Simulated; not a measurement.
**GePN (singlet): wave-function methods side by side at a displaced geometry (v2), cc-pVDZ**

Aim: climb from Hartree-Fock through coupled cluster for GePN (singlet) at one geometry and basis, and see what each rung misses.

The runs use an electronic-structure code, Gaussian basis; cc-pVDZ, core rule «outside noble gas», up to 20 orbitals frozen.

Plan: UHF; CCSD(T) on RHF; CCSD(T) on UHF; BCCD(T) on RHF; CISD; CCSDT(Q) on RHF; CCSDT(Q) on UHF.

29 further runs of the same task are left out: 9 for a known fault of the program, 9 that didn't finish, 11 set aside as unsound or not needed. Runs told in other sessions of the task aren't counted.

## (1) The geometry

The geometry is a PBE0/def2-TZVP stationary point (not a proven minimum) with its atoms shifted at random (size 0.100 Å). No spin-orbit coupling is included. The filled d shell of Ge may be among the frozen orbitals whatever the setting's name suggests.

3 atoms, charge 0, spin multiplicity 1.

Atoms are counted from 1 here; the program's logs count them from 0.

Bond lengths: Ge1–P2 2.250 Å, P2–N3 1.518 Å. Angles: Ge1–P2–N3 172.8°.

Coordinates:

```csv
atom,x (Å),y (Å),z (Å)
Ge1,0.0844,0.0052,2.0014
P2,-0.0805,0.0136,-0.2430
N3,-0.0039,-0.0188,-1.7584
```

In the tables R marks a restricted determinant and U an unrestricted one; energies count from the table's Hartree-Fock row.

## (2) UHF

in.yaml

```yaml
crystal:
  periodic: [false, false, false]
  atoms:
    - {symbol: Ge, position_ang: [0.084376, 0.005225, 2.001398]}
    - {symbol: P, position_ang: [-0.080498, 0.013599, -0.243037]}
    - {symbol: N, position_ang: [-0.003878, -0.018825, -1.758361]}
basis:
  gaussian: {orbitals: cc-pVDZ}
magnetization: {spin_polarized: true, initial_magnetization: 0}
hamiltonian: {xc: hf}
output: {orbitals: {seedname: orbitals}}
```

On the command line:

```console
dft run in.yaml --threads 1 --pin off --events-out ev --progress --plain --max-ram 2393MiB
```

Standard output, shortened:

```text
Functional definition: HF
  name "HF"
  cite "Fock, Z. Phys. 61, 126 (1930) doi:10.1007/BF01340294"
  parent pbe
[...]
657 factors; integrals over basis functions are off by at most 9.4e-4 eV
[...]
mean field -67223.44728970 eV, -2470.4161222074 hartree, gradient 3.3e-6 eV, S^2 1.331785; 15 other end points of the search recorded, 0 dependent functions left out
reference -67223.44728970 eV, -2470.4161222074 hartree; 27, 27 occupied and 32, 32 virtual orbitals, 657 factors
Total energy: -67223.44728970 eV, -2470.4161222074 hartree
```

Wall time 27 s (1 thread of Arm Neoverse V1, shared host).

From the report: ⟨S²⟩ of the determinant 1.332 (pure singlet: 0.00). The determinant of HF (⟨S²⟩ 1.33) is far from a pure spin state, so its energy mixes those of several spin states; that is harmless only where they are near-degenerate.

The unrestricted solution breaks the spin symmetry, so the restricted determinant is unstable here.

## (3) CCSD(T) on RHF

in.yaml, as its differences from that of step 2:

```diff
@@ -8,4 +8,3 @@
   gaussian: {orbitals: cc-pVDZ}
-magnetization: {spin_polarized: true, initial_magnetization: 0}
-hamiltonian: {xc: hf}
-output: {orbitals: {seedname: orbitals}}
+magnetization: {spin_polarized: false}
+correlation: {method: ccsd_t, electrons: outside_noble_gas}
```

Launched as before.

Standard output, shortened:

```text
Functional definition: HF
  name "HF"
  cite "Fock, Z. Phys. 61, 126 (1930) doi:10.1007/BF01340294"
  parent pbe
[...]
657 factors; integrals over basis functions are off by at most 9.4e-4 eV
[...]
mean field -67222.31010593 eV, -2470.3743314745 hartree, gradient 4.4e-6 eV, S^2 0.000000; 12 other end points of the search recorded, 0 dependent functions left out; unrestricted orbitals would lower it
[...]
determinant -67222.31010593 eV, -2470.3743314745 hartree, with singles and doubles -67232.65977342 eV, -2470.7546747394 hartree
determinant -67222.30256349 eV, -2470.3740542951 hartree, with singles and doubles -67232.65416129 eV, -2470.7544684975 hartree
determinant -67210.35586041 eV, -2469.9350210545 hartree, with singles and doubles -67218.79541656 eV, -2470.2451690225 hartree
determinant -67222.31010593 eV, -2470.3743314745 hartree, with singles and doubles -67232.66037929 eV, -2470.7546970050 hartree
determinant -67222.30256349 eV, -2470.3740542951 hartree, with singles and doubles -67232.65477095 eV, -2470.7544909022 hartree
[...]
unrestricted determinant -67223.44722387 eV, -2470.4161197881 hartree, S^2 1.3318
20 core orbitals not correlated: weight in the atoms' cores, before any rotation towards them, 1.000 or more for the frozen orbitals, at most 0.000 for the correlated occupied ones
reference -67222.31010593 eV, -2470.3743314745 hartree; 7, 7 occupied and 32, 32 virtual orbitals, 657 factors
second order -9.84750825 eV of doubles, -0.00000000 eV of singles
cycle   1  -10.35027556 eV  change   -2.2e-6 eV  update   2.9e-6
perturbative correction -0.66681764 eV, -0.0245050963 hartree
Total energy: -67233.32719913 eV, -2470.7792021820 hartree
```

Run time: 28 s. Hardware: 1 thread of Arm Neoverse V1, shared host.

From the report: correlation -11.0171 eV; T1 0.036; largest double amplitude 0.12.

## (4) CCSD(T) on UHF

in.yaml, as its differences from that of step 3:

```diff
@@ -8,3 +8,3 @@
   gaussian: {orbitals: cc-pVDZ}
-magnetization: {spin_polarized: false}
+magnetization: {spin_polarized: true, initial_magnetization: 0}
 correlation: {method: ccsd_t, electrons: outside_noble_gas}
```

Same command.

Standard output, shortened:

```text
Functional definition: HF
  name "HF"
  cite "Fock, Z. Phys. 61, 126 (1930) doi:10.1007/BF01340294"
  parent pbe
[...]
657 factors; integrals over basis functions are off by at most 9.4e-4 eV
[...]
mean field -67223.44728970 eV, -2470.4161222074 hartree, gradient 1.8e-10 eV, S^2 1.331784; 21 other end points of the search recorded, 0 dependent functions left out
determinant -67223.44728970 eV, -2470.4161222074 hartree, with singles and doubles -67233.20536660 eV, -2470.7747249192 hartree
determinant -67223.39029332 eV, -2470.4140276289 hartree, with singles and doubles -67233.09915380 eV, -2470.7708216707 hartree
determinant -67223.37109318 eV, -2470.4133220369 hartree, with singles and doubles -67233.15021242 eV, -2470.7726980404 hartree
determinant -67222.56891951 eV, -2470.3838426983 hartree, with singles and doubles -67232.57739049 eV, -2470.7516472229 hartree
[...]
determinant -67223.39029332 eV, -2470.4140276289 hartree, with singles and doubles -67233.14700011 eV, -2470.7725799900 hartree
determinant -67223.37109318 eV, -2470.4133220369 hartree, with singles and doubles -67233.18105648 eV, -2470.7738315388 hartree
determinant -67222.31010593 eV, -2470.3743314745 hartree, with singles and doubles -67232.66037944 eV, -2470.7546970105 hartree
20 core orbitals not correlated: weight in the atoms' cores, before any rotation towards them, 1.000 or more for the frozen orbitals, at most 0.000 for the correlated occupied ones
reference -67223.44728970 eV, -2470.4161222074 hartree; 7, 7 occupied and 32, 32 virtual orbitals, 657 factors
second order -8.56691181 eV of doubles, -0.00000000 eV of singles
cycle   1  -9.77537492 eV  change    2.3e-6 eV  update   4.0e-6
perturbative correction -0.60581425 eV, -0.0222632631 hartree
WARN: the results are in doubt because among natural orbitals full CI differs from the method by +0.518 eV
Total energy: -67233.82847888 eV, -2470.7976238731 hartree
In doubt: among natural orbitals full CI differs from the method by +0.518 eV
```

Run time: 61 s. Hardware: 1 thread of Arm Neoverse V1, shared host.

From the report: ⟨S²⟩ of the determinant 1.332 (pure singlet: 0.00); correlation -10.3812 eV; T1 0.063; largest double amplitude 0.10. The determinant of CCSD(T) (⟨S²⟩ 1.33) is far from a pure spin state, so its energy mixes those of several spin states; high orders of coupled cluster remove much of that, low ones don't. Mind the lines of doubt at the end of the log.

## (5) BCCD(T) on RHF

in.yaml, as its differences from that of step 4:

```diff
@@ -8,3 +8,3 @@
   gaussian: {orbitals: cc-pVDZ}
-magnetization: {spin_polarized: true, initial_magnetization: 0}
-correlation: {method: ccsd_t, electrons: outside_noble_gas}
+magnetization: {spin_polarized: false}
+correlation: {method: bccd_t, electrons: outside_noble_gas}
```

Launched as before.

Standard output, shortened:

```text
Functional definition: HF
  name "HF"
  cite "Fock, Z. Phys. 61, 126 (1930) doi:10.1007/BF01340294"
  parent pbe
[...]
657 factors; integrals over basis functions are off by at most 9.4e-4 eV
[...]
mean field -67222.31010593 eV, -2470.3743314745 hartree, gradient 4.4e-6 eV, S^2 0.000000; 12 other end points of the search recorded, 0 dependent functions left out; unrestricted orbitals would lower it
[...]
determinant -67222.31010593 eV, -2470.3743314745 hartree, with singles and doubles -67232.65977342 eV, -2470.7546747394 hartree
determinant -67222.30256349 eV, -2470.3740542951 hartree, with singles and doubles -67232.65416129 eV, -2470.7544684975 hartree
determinant -67210.35586041 eV, -2469.9350210545 hartree, with singles and doubles -67218.79541656 eV, -2470.2451690225 hartree
determinant -67222.31010593 eV, -2470.3743314745 hartree, with singles and doubles -67232.66037929 eV, -2470.7546970050 hartree
determinant -67222.30256349 eV, -2470.3740542951 hartree, with singles and doubles -67232.65477095 eV, -2470.7544909022 hartree
[...]
unrestricted determinant -67223.44722387 eV, -2470.4161197881 hartree, S^2 1.3318
20 core orbitals not correlated: weight in the atoms' cores, before any rotation towards them, 1.000 or more for the frozen orbitals, at most 0.000 for the correlated occupied ones
reference -67222.31010593 eV, -2470.3743314745 hartree; 7, 7 occupied and 32, 32 virtual orbitals, 657 factors
second order -9.84750825 eV of doubles, -0.00000000 eV of singles
cycle   1  -10.21012083 eV  change    1.4e-1 eV  update   2.0e-2
[...]
cycle  11  -10.26946865 eV  change    1.5e-5 eV  update   1.5e-5
perturbative correction -0.75511985 eV, -0.0277501426 hartree
Total energy: -67233.33469442 eV, -2470.7794776289 hartree
```

Run time: 29 s. Hardware: 1 thread of Arm Neoverse V1, shared host.

From the report: correlation -11.0246 eV; largest double amplitude 0.12.

## (6) CISD

in.yaml, as its differences from that of step 5:

```diff
@@ -8,3 +8,2 @@
   gaussian: {orbitals: cc-pVDZ}
-magnetization: {spin_polarized: false}
-correlation: {method: bccd_t, electrons: outside_noble_gas}
+correlation: {active_space: {ras: {orbitals: [7, 0, 32], electrons: 14, max_holes: 2, max_particles: 2}, fixed_orbitals: true}}
```

Same command.

Standard output, shortened:

```text
Functional definition: HF
  name "HF"
  cite "Fock, Z. Phys. 61, 126 (1930) doi:10.1007/BF01340294"
  parent pbe
[...]
657 factors; integrals over basis functions are off by at most 9.4e-4 eV
[...]
mean field -67222.31010593 eV, -2470.3743314745 hartree, gradient 4.4e-6 eV, S^2 0.000000; 11 other end points of the search recorded, 0 dependent functions left out
reference -67222.31010593 eV, -2470.3743314745 hartree; 27, 27 occupied and 32, 32 virtual orbitals, 657 factors
state -67231.26202451 eV, -2470.7033084148 hartree
Total energy: -67231.26202451 eV, -2470.7033084148 hartree
```

Wall time 7.5 s (1 thread of Arm Neoverse V1, shared host).

From the report: 36,469 determinants.

## (7) CCSDT(Q) on RHF

in.yaml, as its differences from that of step 6:

```diff
@@ -8,2 +8,3 @@
   gaussian: {orbitals: cc-pVDZ}
-correlation: {active_space: {ras: {orbitals: [7, 0, 32], electrons: 14, max_holes: 2, max_particles: 2}, fixed_orbitals: true}}
+magnetization: {spin_polarized: false}
+correlation: {method: ccsdt_q, electrons: outside_noble_gas}
```

The command is unchanged.

Standard output, shortened:

```text
Functional definition: HF
  name "HF"
  cite "Fock, Z. Phys. 61, 126 (1930) doi:10.1007/BF01340294"
  parent pbe
[...]
1116 factors; integrals over basis functions are off by at most 1.6e-7 eV
[...]
mean field -67222.31020933 eV, -2470.3743352745 hartree, gradient 4.8e-6 eV, S^2 0.000000; 12 other end points of the search recorded, 0 dependent functions left out; unrestricted orbitals would lower it
determinant -67222.31020933 eV, -2470.3743352745 hartree, with singles and doubles -67232.65987300 eV, -2470.7546783992 hartree
determinant -67222.30266575 eV, -2470.3740580529 hartree, with singles and doubles -67232.65425759 eV, -2470.7544720365 hartree
determinant -67210.35596896 eV, -2469.9350250438 hartree, with singles and doubles -67218.79555643 eV, -2470.2451741628 hartree
determinant -67222.31020933 eV, -2470.3743352745 hartree, with singles and doubles -67232.66047721 eV, -2470.7547006034 hartree
determinant -67222.30266575 eV, -2470.3740580529 hartree, with singles and doubles -67232.65486871 eV, -2470.7544944949 hartree
[...]
unrestricted determinant -67223.44734421 eV, -2470.4161242106 hartree, S^2 1.3318
20 core orbitals not correlated: weight in the atoms' cores, before any rotation towards them, 1.000 or more for the frozen orbitals, at most 0.000 for the correlated occupied ones
reference -67222.31020933 eV, -2470.3743352745 hartree; 7, 7 occupied and 32, 32 virtual orbitals, 1116 factors
second order -9.84752485 eV of doubles, -0.00000000 eV of singles
cycle   1  -9.56125054 eV  change    2.9e-1 eV  update   1.9e-1
[...]
cycle  32  -11.06783995 eV  change    1.7e-7 eV  update   2.9e-7
perturbative correction -0.16540122 eV, -0.0060783828 hartree
Total energy: -67233.54345050 eV, -2470.7871492735 hartree
```

Run time: 31 s. Hardware: 1 thread of Arm Neoverse V1, shared host; peak memory 0.25 GiB.

From the report: correlation -11.2332 eV; T1 0.038; largest double amplitude 0.38.

## (8) CCSDT(Q) on UHF

in.yaml, as its differences from that of step 7:

```diff
@@ -8,3 +8,3 @@
   gaussian: {orbitals: cc-pVDZ}
-magnetization: {spin_polarized: false}
+magnetization: {spin_polarized: true, initial_magnetization: 0}
 correlation: {method: ccsdt_q, electrons: outside_noble_gas}
```

Launched as before.

Standard output, shortened:

```text
Functional definition: HF
  name "HF"
  cite "Fock, Z. Phys. 61, 126 (1930) doi:10.1007/BF01340294"
  parent pbe
[...]
1116 factors; integrals over basis functions are off by at most 1.6e-7 eV
[...]
mean field -67223.44740717 eV, -2470.4161265242 hartree, gradient 1.2e-10 eV, S^2 1.331783; 28 other end points of the search recorded, 0 dependent functions left out
determinant -67223.44740717 eV, -2470.4161265242 hartree, with singles and doubles -67233.20546948 eV, -2470.7747286998 hartree
determinant -67223.39040541 eV, -2470.4140317483 hartree, with singles and doubles -67233.09925842 eV, -2470.7708255155 hartree
determinant -67223.38817018 eV, -2470.4139496052 hartree, with singles and doubles -67233.09388172 eV, -2470.7706279255 hartree
determinant -67223.37120830 eV, -2470.4133262675 hartree, with singles and doubles -67233.15031505 eV, -2470.7727018119 hartree
[...]
determinant -67223.36463230 eV, -2470.4130846038 hartree, with singles and doubles -67233.18042809 eV, -2470.7738084457 hartree
determinant -67222.31020933 eV, -2470.3743352745 hartree, with singles and doubles -67232.66047705 eV, -2470.7547005974 hartree
20 core orbitals not correlated: weight in the atoms' cores, before any rotation towards them, 1.000 or more for the frozen orbitals, at most 0.000 for the correlated occupied ones
reference -67223.44740717 eV, -2470.4161265242 hartree; 7, 7 occupied and 32, 32 virtual orbitals, 1116 factors
second order -8.56690735 eV of doubles, -0.00000000 eV of singles
cycle   1  -8.79845540 eV  change   -2.3e-1 eV  update   1.7e-1
[...]
cycle  38  -10.53226149 eV  change   -3.0e-7 eV  update   2.6e-7
perturbative correction -0.17704112 eV, -0.0065061413 hartree
WARN: the results are in doubt because among natural orbitals full CI differs from the method by +0.730 eV
Total energy: -67234.15670978 eV, -2470.8096861362 hartree
In doubt: among natural orbitals full CI differs from the method by +0.730 eV
```

Run time: 3 min. Hardware: 1 thread of Arm Neoverse V1, shared host; peak memory 0.55 GiB.

From the report: ⟨S²⟩ of the determinant 1.332 (pure singlet: 0.00); correlation -10.7093 eV; T1 0.065; largest double amplitude 0.49. The determinant of CCSDT(Q) (⟨S²⟩ 1.33) is far from a pure spin state, so its energy mixes those of several spin states; high orders of coupled cluster remove much of that, low ones don't. Mind the lines of doubt at the end of the log.

## (9) All levels against the top one

No level here is safe as a reference; RCCSDT(Q) serves as a yardstick only. Rows without a time are mean-field rows or come out of runs for another level: lower rungs of the coupled-cluster runs, or the Hartree-Fock search.

Differences are taken before rounding.

```csv
method,energy from the lowest RHF (meV),from RCCSDT(Q) (meV),time
RHF,0.0,+11233.3,
UHF,-1137.2,+10096.2,
RMP2,-9847.5,+1385.8,
UMP2,-9704.1,+1529.2,
CISD,-8951.9,+2281.4,7.5 s
RCCSD,-10350.3,+883.1,
UCCSD,-10912.6,+320.8,
RCCSD(T),-11017.1,+216.3,28 s
UCCSD(T),-11518.4,-285.0,61 s
BCCD(T),-11024.6,+208.8,29 s
RCCSDT,-11067.9,+165.4,
UCCSDT,-11669.6,-436.2,
RCCSDT(Q),-11233.3,0,31 s
UCCSDT(Q),-11846.6,-613.3,3 min
```

Among the levels timed on like hardware and quicker than the yardstick, those that no quicker one beats, quickest first: CISD (7.5 s, +2281.4 meV); RCCSD(T) (28 s, +216.3 meV); BCCD(T) (29 s, +208.8 meV).

The program flags UCCSD(T), UCCSDT(Q) as in doubt (see the logs), so read those rows with care; the flags are large difference.

## (10) What came out

| quantity | value |
| --- | --- |
| RCCSDT(Q) from the RHF energy | -11.2333 eV |
| RMP2 from RCCSDT(Q) | +1385.8 meV |
| UMP2 from RCCSDT(Q) | +1529.2 meV |
| RCCSD from RCCSDT(Q) | +883.1 meV |
| RCCSD(T) from RCCSDT(Q) | +216.3 meV |
| UCCSD(T) from RCCSDT(Q) | -285.0 meV |
| UCCSDT(Q) from RCCSDT(Q) | -613.3 meV |
| T1 diagnostic | 0.036 |

What this shows: RCCSD(T) misses by +216.3 meV, 1.9 % of the correlation energy. CCSD(T) misses by +216.3 meV on the restricted determinant and by -285.0 meV on the unrestricted one; the two need not hold the same state or core. Warnings: restricted reference is unstable; spin contamination; large T1 diagnostic.

The restricted and unrestricted ladders end 0.61 eV apart at CCSDT(Q), which points to two states or an unsound top rung; rows of one don't measure the error of the other.
